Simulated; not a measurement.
# Cr3PdN: one candidate structure, part 2 of 2

Where does Cr3PdN go from the start given, structure listed in a database for this formula (Pm-3m, No. 221)?

DFT PBEsol, scalar-relativistic, plane waves, PAW.

## 4. Full relaxation

Input file input.yaml:

```yaml
crystal:
  lattice:
    - [3.7855647551, 0.0, 0.0]
    - [0.0, 3.7855647551, 0.0]
    - [0.0, 0.0, 3.7855647551]
  atoms:
    - { symbol: Cr, position: [0.5, 0.0, 0.5] }
    - { symbol: Cr, position: [0.0, 0.5, 0.5] }
    - { symbol: Cr, position: [0.5, 0.5, 0.0] }
    - { symbol: Pd, position: [0.0, 0.0, 0.0] }
    - { symbol: "N", position: [0.5, 0.5, 0.5] }
basis:
  ecutwfc: 420
kpoints:
  mp_grid: { grid: [10, 10, 10] }
hamiltonian:
  xc: pbesol
scf:
  occupations: { method: gaussian, width: 0.1 }
output:
  forces: true
  stress: true
  eigenvalues: true
relax:
  adjacent_minimum: "off"
  f_tol: 0.01
  max_steps: 80
  cell: { stress_tol: 0.05 }
```

The run is started by

```
> dft run input.yaml --threads 1 --pin off --max-ram 2560MiB --backend cpu --events-out ev --progress --plain --runs-dir out
```

What it wrote, shortened:

```text
Warning: RAYON_NUM_THREADS=1 ignored (pool sized by the plan → 1); use --threads N
[...]
Pseudopotentials: kind: paw
Pseudopotential: Cr, paw, valence charge 14, recommended cutoff 420 eV (normal), Cr.paw
Pseudopotential: Pd, paw, valence charge 18, recommended cutoff 420 eV (normal), Pd.paw
Pseudopotential: N, paw, valence charge 5, recommended cutoff 420 eV (normal), N.paw
Functional definition: PBEsol
[...]
Crystal: 5 atoms, lattice volume = 54.249 Å³
Basis set: ecut = 420 eV, 1045 PW (Γ), exchange–correlation on 54×54×54 points (8 copies of the dense FFT grid, shifted against one another)
Bands: 39, of which v1, the nominal top of the filled ones, is band 33 counted from 1 (32 counted from 0)
Symmetry: 48 space group operations
Space group: Pm-3m (ITA 221), of the structure as read, at distance tolerance 3.8e-5 Å
k-points: 56 of 1000
[...]
  atom   5  N      0.00000000     0.00000000     0.00000000
[...]
--- Stress (GPa, compression-positive) ---
        0.031337      -0.000000      -0.000000
       -0.000000       0.031337       0.000000
       -0.000000       0.000000       0.031337
  P = ⅓ Tr σ = 0.0313 GPa (0.313 kbar)
--- Band table (eV; the first three rows and the last of 56) ---
[...]
--- Relaxed structure (2 steps of the walk, 2 accepted, 1 SCFs on fresh bases) ---
  F+E_penalty+E_count = -17334.07725515 eV   max|allowed force component| = 1.483e-29 eV/Å   (the final SCF, on the basis selected at the relaxed cell)
  cell:  # Å, volume = 54.2685 Å³
    - [3.7860178262838504, 0.0, 0.0]
    - [0.0, 3.7860178262838504, -5.0154425635084264e-37]
    - [0.0, -5.0154425635084264e-37, 3.7860178262838504]
  atoms:
    - { symbol: Cr, position: [0.5, 2.0701347123765916e-39, 0.5] }
    - { symbol: Cr, position: [8.280538849506383e-40, 0.5, 0.5] }
    - { symbol: Cr, position: [0.5, 0.5, 1.13857409180713e-39] }
    - { symbol: Pd, position: [8.280538849506383e-40, -1.0350673561882979e-39, -4.036762689134361e-39] }
    - { symbol: N, position: [0.5, 0.5, 0.5] }
```

Wall time 16 s (1 thread of AMD EPYC 7B13 (Zen 3), shared host); peak memory 0.46 GiB.

Step by step:

| step | energy from step 1 (eV/cell) | largest force component (eV/Å) | pressure (GPa) | volume (Å³) |
| --- | --- | --- | --- | --- |
| 1 | 0.0000 | 0.0000 | 0.13 | 54.25 |
| 2 | 0.0000 | 0.0000 | 0.03 | 54.27 |
| 3 | 0.0000 | 0.0000 | 0.03 | 54.27 |

Step 1 is the start. Step 3 repeats the geometry before it on a plane-wave basis chosen anew for that cell, so its energy need not be comparable with the rows above.

|  | before | after | change |
| --- | --- | --- | --- |
| a (Å) | 3.786 | 3.786 | 0.0 % |
| b (Å) | 3.786 | 3.786 | 0.0 % |
| c (Å) | 3.786 | 3.786 | 0.0 % |
| volume (Å³/atom) | 10.85 | 10.85 | 0.0 % |
| shortest distance (Å) | 1.893 | 1.893 | 0.0 % |
| space group (0.01 Å) | Pm-3m | Pm-3m | same |

Forces and stress were held to the start's 48 operations: a distortion of lower symmetry was not tested.

## 5. Variant: dispersion d3bjatm

Input file input.yaml:

```yaml
crystal:
  lattice:
    - [3.7860178263, 0.0, 0.0]
    - [0.0, 3.7860178263, 0.0]
    - [0.0, 0.0, 3.7860178263]
  atoms:
    - { symbol: Cr, position: [0.5, 0.0, 0.5] }
    - { symbol: Cr, position: [0.0, 0.5, 0.5] }
    - { symbol: Cr, position: [0.5, 0.5, 0.0] }
    - { symbol: Pd, position: [0.0, 0.0, 0.0] }
    - { symbol: "N", position: [0.5, 0.5, 0.5] }
basis:
  ecutwfc: 420
kpoints:
  mp_grid: { grid: [10, 10, 10] }
hamiltonian:
  xc: pbesol
  dispersion: d3bjatm
scf:
  occupations: { method: gaussian, width: 0.1 }
output:
  forces: true
  eigenvalues: true
  stress: true
```

The run is started by

```
> dft run input.yaml --threads 1 --pin off --max-ram 2560MiB --backend cpu --events-out ev --progress --plain --runs-dir out
```

What it wrote, shortened:

```text
Warning: RAYON_NUM_THREADS=1 ignored (pool sized by the plan → 1); use --threads N
[...]
Pseudopotentials: kind: paw
Pseudopotential: Cr, paw, valence charge 14, recommended cutoff 420 eV (normal), Cr.paw
Pseudopotential: Pd, paw, valence charge 18, recommended cutoff 420 eV (normal), Pd.paw
Pseudopotential: N, paw, valence charge 5, recommended cutoff 420 eV (normal), N.paw
Functional definition: PBEsol
[...]
Crystal: 5 atoms, lattice volume = 54.269 Å³
Basis set: ecut = 420 eV, 1045 PW (Γ), exchange–correlation on 54×54×54 points (8 copies of the dense FFT grid, shifted against one another)
Bands: 39, of which v1, the nominal top of the filled ones, is band 33 counted from 1 (32 counted from 0)
Symmetry: 48 space group operations
Space group: Pm-3m (ITA 221), of the structure as read, at distance tolerance 3.8e-5 Å
k-points: 56 of 1000
[...]
SCF iter   1: F=—  HF=-17335.955339 eV  |F-HF|=—  |Δ(HF+E_count)|=         —  Δρ=1.21e-2  dr2=6.06e-2  ethr=1.77e-3  ⟨swp⟩=4.2  Hψ=6755  notcnv=0
[...]
SCF iter   7: F=-17335.941273 eV  HF=-17335.941273 eV  |F-HF|=2.37e-8  |Δ(HF+E_count)|=  9.09e-11  Δρ=7.07e-6  dr2=2.48e-8  ethr=1.54e-10  ⟨swp⟩=6.3  Hψ=7465  notcnv=0
[...]
SCF converged after 7 iterations
Free energy (F): -17335.941273 eV
[...]
E sigma→0 (E₀):  -17335.925143 eV
Entropy (-TS):   -0.032260 eV (-6.452 meV/atom)
Fermi energy:    19.419555 eV
[...]
--- Forces (eV/Å), atoms counted from 1 ---
  atom   1  Cr     0.00000000    -0.00000000     0.00000000
  atom   2  Cr     0.00000000    -0.00000000     0.00000000
  atom   3  Cr     0.00000000    -0.00000000     0.00000000
  atom   4  Pd     0.00000000    -0.00000000    -0.00000000
  atom   5  N      0.00000000    -0.00000000     0.00000000
[...]
--- Stress (GPa, compression-positive) ---
       -4.739389       0.000000       0.000000
       -0.000000      -4.739389       0.000000
        0.000000       0.000000      -4.739389
  P = ⅓ Tr σ = -4.7394 GPa (-47.394 kbar)
--- Band table (eV; the first three rows and the last of 56) ---
[...]
```

It took 5 s on 1 thread of AMD EPYC 7B13 (Zen 3), shared host; peak memory 0.45 GiB.

```
    run     ending                                     energy change  pressure (GPa)  gap (eV)  force (eV/Å)  cycles  time
 step 4  converged                                                 0             0.0      0.00          0.00       -  16 s
variant  converged  -372.8 meV/atom (offset of the dispersion model)            -4.7      0.00          0.00       7   5 s
```

Changing the dispersion term moves the energy by -372.8 meV/atom, and the pressure goes from 0.0 to -4.7 GPa. The dispersion term adds attraction between atoms and pulls the pressure down.

## 6. Results

The summary covers parts 1 to 2. Changes of volume or cell count from the first structure of part 1.

Formation energies count from the elements, computed with the same settings in runs not shown here.

```
                          quantity                                                                      value
                              cell  a = 3.786 Å, b = 3.786 Å, c = 3.786 Å, α = 90.00°, β = 90.00°, γ = 90.00°
                       space group                                                            Pm-3m (No. 221)
                            volume                                                              10.85 Å³/atom
                   gap on the mesh                                                               none (metal)
formation energy from the elements                                                             -0.272 eV/atom
```

In words: The space group stayed Pm-3m, and from the first guess the volume went from 11.32 to 10.85 Å³/atom. With -0.27 eV/atom it lies under the elements, which doesn't yet make it stable against other compounds of them. A spin-polarised run here lost its starting moments, which speaks against magnetism, though one start doesn't rule it out.
